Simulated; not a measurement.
# AlGaAs2: vibrational, elastic and dielectric response

This session takes AlGaAs2 and sets out to derive Grüneisen parameters and follow cell and modes under pressure.

Computed with an electronic-structure code (DFT PBEsol, scalar-relativistic, plane waves, PAW, unless a step's input says otherwise).

2 further runs of the same task are left out: 2 set aside as unsound or not needed.

## (1) Starting point

The structure is trigonal, space group R3m (No. 160). The conventional cell has a = 4.008 Å, b = 4.008 Å, c = 19.633 Å, α = 90.00°, β = 90.00°, γ = 120.00°. Al (site symmetry 3m) has 4 As at 2.45 to 2.46 Å as nearest neighbours. Around Ga (site symmetry 3m) lie 4 As at 2.45 to 2.46 Å. As (site symmetry 3m) is surrounded by 3 Ga at 2.46 Å and 1 Al at 2.46 Å. As (site symmetry 3m) is surrounded by 3 Al at 2.45 Å and 1 Ga at 2.45 Å.

As a file:

```
CELL_PARAMETERS angstrom
2.00407 1.15705 6.54418
-2.00407 1.15705 6.54418
0.00000 -2.31410 6.54418
ATOMIC_POSITIONS crystal
Al 0.99976 0.99976 0.99976
Ga 0.50015 0.50015 0.50015
As 0.12499 0.12499 0.12499
As 0.62511 0.62511 0.62511
```

It goes back to an entry of the Materials Project, which need not be the stable form.

It is the result of an earlier relaxation at this level (volume 22.76 Å³/atom; gap on the mesh: 0.82 eV).

## (2) Phonons at Γ, at rest

input.yaml reads:

```yaml
crystal:
  lattice:
    - [2.0040664929, 1.1570483291, 6.5441842523]
    - [-2.0040664929, 1.1570483291, 6.5441842523]
    - [0.0, -2.3140966583, 6.5441842523]
  atoms:
    - { symbol: Al, position: [0.9997565748, 0.9997565748, 0.9997565748] }
    - { symbol: Ga, position: [0.5001513576, 0.5001513576, 0.5001513576] }
    - { symbol: As, position: [0.1249868052, 0.1249868052, 0.1249868052] }
    - { symbol: As, position: [0.6251062625, 0.6251062625, 0.6251062625] }
basis:
  ecutwfc: 420
kpoints:
  mp_grid: { grid: [12, 12, 12] }
hamiltonian:
  xc: pbesol
scf:
  occupations: { method: fixed }
output:
  eigenvalues: true
phonons:
  method: dfpt
  dielectric: true
  rigid_motions: translations
  eigenvectors: true
```

Launch:

```
dft run input.yaml --threads 2 --pin off --max-ram 6144MiB --backend cpu --events-out ev --progress --plain --runs-dir out
```

Log:

```text
Warning: RAYON_NUM_THREADS=2 ignored (pool sized by the plan → 2); use --threads N
Engine: dft, x86_64-unknown-linux-gnu
Pseudopotentials: kind: paw
Pseudopotential: Al, paw, valence charge 3, recommended cutoff 420 eV (normal), Al.paw
Pseudopotential: Ga, paw, valence charge 13, recommended cutoff 420 eV (normal), Ga.paw
Pseudopotential: As, paw, valence charge 15, recommended cutoff 420 eV (normal), As.paw
Functional definition: PBEsol
  exchange = pbesol_x
  correlation = pbesol_c
Crystal: 4 atoms, lattice volume = 91.048 Å³
Basis set: ecut = 420 eV, 1779 PW (Γ), exchange–correlation on 96×96×96 points (8 copies of the dense FFT grid, shifted against one another)
Bands: 28, of which v1, the nominal top of the filled ones, is band 23 counted from 1 (22 counted from 0)
Symmetry: 6 space group operations
k-points: 476 of 1728 (irreducible under 2 space group operations, time reversal used)
Non-local potential: Al, projectors of the file, l = 0: 2, l = 1: 2, l = 2: 1
Non-local potential: Ga, projectors of the file, l = 0: 2, l = 1: 2, l = 2: 3, l = 3: 1
Non-local potential: As, projectors of the file, l = 0: 2, l = 1: 2, l = 2: 3, l = 3: 1
PAW form: soft (Blöchl's): semilocal exchange-correlation on the pseudo side does not see the compensation charge
PAW frozen core: Al, regenerated for the run's functional, and the local potential with it (the file was generated under x = pbe(κ = 0.804, μ = 0.2195149727645171), c = pbe(β = 0.06672455060314922))
PAW frozen core: Ga, regenerated for the run's functional, and the local potential with it (the file was generated under x = pbe(κ = 0.804, μ = 0.2195149727645171), c = pbe(β = 0.06672455060314922))
PAW frozen core: As, regenerated for the run's functional, and the local potential with it (the file was generated under x = pbe(κ = 0.804, μ = 0.2195149727645171), c = pbe(β = 0.06672455060314922))
PAW one-centre angular grid: Al, 110 points (default); XC on 64 Gauss nodes
PAW one-centre angular grid: Ga, 590 points (default); XC on 64 Gauss nodes
PAW one-centre angular grid: As, 590 points (default); XC on 64 Gauss nodes
Initial density: superposition of atomic densities (neutral atoms: chi_scale 0, normalization atom), corrected by the library's trained network
Initial wavefunctions: pseudopotential atomic-orbital guess
Functional: x = pbesol(κ = 0.804, μ = 0.12345679012345678), c = pbesol(β = 0.046)
SCF iter   1: F=—  HF=-13895.296404 eV  |F-HF|=—  |Δ(HF+E_count)|=         —  Δρ=3.06e-3  dr2=1.60e-2  ethr=1.77e-3  ⟨swp⟩=5.0  Hψ=48680  notcnv=0  defer=1394
preconditioner: auto → Resta (q_TF=auto, 2.435 Å⁻¹)  ε∞=3.5  [insulator: Δε(μ)=0.787 eV  Ē_g=12.495 eV  n_scr=28 (ndim 8)  ℏωp=19.8 eV  f_vac=0.039  ε∞_Penn≈3.5]
SCF iter   2: F=—  HF=-13895.291080 eV  |F-HF|=—  |Δ(HF+E_count)|=   5.32e-3  Δρ=1.65e-3  dr2=4.21e-3  ethr=3.48e-5  ⟨swp⟩=3.0  Hψ=28852  notcnv=0  defer=1428
SCF iter   3: F=—  HF=-13895.290477 eV  |F-HF|=—  |Δ(HF+E_count)|=   6.03e-4  Δρ=5.51e-4  dr2=4.47e-4  ethr=9.16e-6  ⟨swp⟩=2.0  Hψ=19994  notcnv=0  defer=1428
SCF iter   4: F=—  HF=-13895.290482 eV  |F-HF|=—  |Δ(HF+E_count)|=   5.13e-6  Δρ=2.24e-4  dr2=6.60e-5  ethr=9.73e-7  ⟨swp⟩=2.2  Hψ=20935  notcnv=0  defer=1428
SCF iter   5: F=—  HF=-13895.290476 eV  |F-HF|=—  |Δ(HF+E_count)|=   6.35e-6  Δρ=1.13e-4  dr2=1.01e-5  ethr=1.44e-7  ⟨swp⟩=2.0  Hψ=19038  notcnv=0  defer=549
SCF iter   6: F=—  HF=-13895.290486 eV  |F-HF|=—  |Δ(HF+E_count)|=   1.00e-5  Δρ=2.36e-5  dr2=4.98e-7  ethr=2.20e-8  ⟨swp⟩=2.0  Hψ=19040  notcnv=0  defer=501
SCF iter   7: F=—  HF=-13895.290494 eV  |F-HF|=—  |Δ(HF+E_count)|=   8.47e-6  Δρ=6.38e-6  dr2=3.25e-8  ethr=1.08e-9  ⟨swp⟩=2.0  Hψ=23873  notcnv=0  defer=499
SCF iter   8: F=—  HF=-13895.290494 eV  |F-HF|=—  |Δ(HF+E_count)|=   5.96e-8  Δρ=1.20e-6  dr2=1.29e-9  ethr=7.05e-11  ⟨swp⟩=2.0  Hψ=21420  notcnv=0  defer=499
SCF iter   9: F=—  HF=-13895.290494 eV  |F-HF|=—  |Δ(HF+E_count)|=   2.87e-9  Δρ=4.60e-7  dr2=2.36e-10  ethr=2.80e-12  ⟨swp⟩=2.0  Hψ=23800  notcnv=0  defer=499
SCF iter  10: F=-13895.290494 eV  HF=-13895.290494 eV  |F-HF|=9.09e-12  |Δ(HF+E_count)|=  1.40e-10  Δρ=1.30e-7  dr2=2.25e-11  ethr=1.00e-12  ⟨swp⟩=11.4  Hψ=86423  notcnv=0
SCF 1 converged in 10 iterations: F = -13895.290494 eV  dr2 = 2.25e-11
NSCF: frozen V_eff on 5 k-points
DFPT response loops at Γ: preconditioner auto → Resta (q_TF=auto, 2.435 Å⁻¹)  ε∞=8.6 (no band partly filled); β = 1.00, the filter's whole step (`scf.mixing.beta` (0.50) is not read by the response loops at its default; to damp them type it under 1.00, their step now; it binds the ground state too); Broyden in place of MSR1
```

It took 17 min on 2 threads of Intel Xeon Platinum 8259CL at 2.50GHz (Skylake/Cascade Lake), shared host.

The run hit its time limit, so its numbers aren't used.

[end of part 1 of 4]
